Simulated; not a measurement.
**C2F6NO4S2−: shape, modes and thermochemistry**

The task is to find a stationary geometry of C2F6NO4S2−, check the end point by its vibrations and derive ideal-gas thermochemistry.

Program: an electronic-structure code, Gaussian basis. Level of theory: RKS PBE0-D4/def2-TZVPD. These are calculated values, not measurements.

Levels to be run: relaxation at PBE0-D4/def2-TZVPD; harmonic vibrations at the same level.

1 further run of the same task is left out (set aside as unsound or not needed).

### Step 1. Starting geometry

SMILES `O=S(=O)([N-]S(=O)(=O)C(F)(F)F)C(F)(F)F`, 15 atoms, charge -1, spin multiplicity 1.

Atoms are counted from 1 here; the program's logs count them from 0.

Bond lengths: O1–S2 1.429 Å, S2–O3 1.432 Å, S2–N4 1.574 Å, S2–C12 1.896 Å, N4–S5 1.574 Å, S5–O6 1.429 Å, S5–O7 1.432 Å, S5–C8 1.896 Å, C8–F9 1.340 Å, C8–F10 1.342 Å, C8–F11 1.332 Å, C12–F13 1.332 Å, C12–F14 1.340 Å, C12–F15 1.342 Å. Angles: O1–S2–O3 117.1°, O1–S2–N4 116.1°, O1–S2–C12 105.8°, O3–S2–N4 110.8°, O3–S2–C12 101.5°, N4–S2–C12 103.0°, S2–N4–S5 117.2°, N4–S5–O6 116.1°, N4–S5–O7 110.9°, N4–S5–C8 103.0°, O6–S5–O7 117.2°, O6–S5–C8 105.8°, O7–S5–C8 101.5°, S5–C8–F9 109.8°, S5–C8–F10 110.6°, S5–C8–F11 115.8°, F9–C8–F10 106.6°, F9–C8–F11 106.9° and more.

Geometry (Å):

```xyz
15
charge -1, multiplicity 1
O    -1.5745   -0.6927    0.5695
S    -1.2232    0.0760   -0.5828
O    -2.0069   -0.1238   -1.7650
N     0.3104    0.1407   -0.9317
S     1.3266   -0.0263    0.2586
O     0.8497    0.3556    1.5504
O     2.6324    0.4264   -0.1177
C     1.5839   -1.9031    0.3374
F     2.0524   -2.3457   -0.8375
F     2.5080   -2.2137    1.2603
F     0.5000   -2.6249    0.6187
C    -1.6404    1.8745   -0.1520
F    -1.0000    2.3860    0.8982
F    -1.3645    2.6649   -1.1986
F    -2.9539    2.0060    0.0921
```

The start is a GFN2-xTB geometry.

### Step 2. Optimising with PBE0-D4/def2-TZVPD

Input file in.yaml:

```yaml
crystal:
  periodic: [false, false, false]
  atoms:
    - {symbol: O, position_ang: [-1.574530, -0.692710, 0.569530]}
    - {symbol: S, position_ang: [-1.223250, 0.076000, -0.582760]}
    - {symbol: O, position_ang: [-2.006860, -0.123770, -1.765010]}
    - {symbol: N, position_ang: [0.310430, 0.140730, -0.931730]}
    - {symbol: S, position_ang: [1.326580, -0.026300, 0.258600]}
    - {symbol: O, position_ang: [0.849700, 0.355620, 1.550440]}
    - {symbol: O, position_ang: [2.632420, 0.426370, -0.117680]}
    - {symbol: C, position_ang: [1.583890, -1.903060, 0.337440]}
    - {symbol: F, position_ang: [2.052430, -2.345710, -0.837480]}
    - {symbol: F, position_ang: [2.508000, -2.213700, 1.260270]}
    - {symbol: F, position_ang: [0.499980, -2.624860, 0.618730]}
    - {symbol: C, position_ang: [-1.640380, 1.874540, -0.151970]}
    - {symbol: F, position_ang: [-1.000030, 2.385970, 0.898170]}
    - {symbol: F, position_ang: [-1.364490, 2.664940, -1.198590]}
    - {symbol: F, position_ang: [-2.953890, 2.005960, 0.092060]}
basis:
  gaussian: {orbitals: def2-TZVPD}
total_charge: -1
hamiltonian: {xc: pbe0, dispersion: d4}
relax: {f_tol: 0.005, max_steps: 150}
```

Launch:

```console
dft run in.yaml --threads 11 --pin off --events-out ev --progress --plain --max-ram 174080MiB --backend cuda --devices 0, --max-vram 75GiB
```

The runs that follow: Vibrations by finite differences.

Before running them: what should the planned runs give, taken together? Wanted: point group; shift from the start; total energy; dispersion term; lowest, highest wavenumber; zero-point energy.

The runs gave:

| quantity | value |
| --- | --- |
| point group | C2 |
| steps | 7 |
| shift from the start (rms) | 0.167 Å |
| total energy | -49703.9216 eV |
| dispersion term | -572 meV |
| lowest, highest wavenumber | 29, 1403 cm⁻¹ |
| zero-point energy | 145.0 kJ/mol |
| entropy at 298.15 K | 509.5 J/(mol K) |

In words: The relaxed geometry lies 0.17 Å (rms) from the start; the bond that changed most is S5–C8, from 1.896 to 1.852 Å. No mode is imaginary: a true minimum at this level. The stiffest mode, 1403 cm⁻¹, is an S–O stretch, and 8 modes under 200 cm⁻¹ make the vibrational entropy uncertain. The largest Mulliken charge, +0.89 e, sits on S2.

**Sources of the measured values.**

From “Sodium Ion Conductivity in Superionic IL-Impregnated Metal-Organic Frameworks: Enhancing Stability Through Structural Disorder”, 2020, pmc:7044296, for a solution of C2F6NO4S2-: vibrational band 610 cm⁻¹; vibrational band 1052 cm⁻¹; vibrational band 1177 cm⁻¹; vibrational band 1347 cm⁻¹.

“Unconventional interfacial water structure of highly concentrated aqueous electrolytes at negative electrode polarizations”, 2022, pmc:9464189 reports, for a solution of C2F6NO4S2- at 298 K: vibrational band 746 cm⁻¹.

Run times: 3 timed runs behind this (inputs of 15 atoms) took 10 s to 3.4 min of wall time each, on one NVIDIA H100 GPU, with 11 threads of AMD EPYC 7R13. Of these: PBE0-D4/def2-TZVPD relaxation, 30 s; PBE0-D4/def2-TZVPD vibrational analysis, 3.4 min. The times give a sense of scale, and aren't a controlled comparison. The hosts were shared with other jobs. The program was a development build.
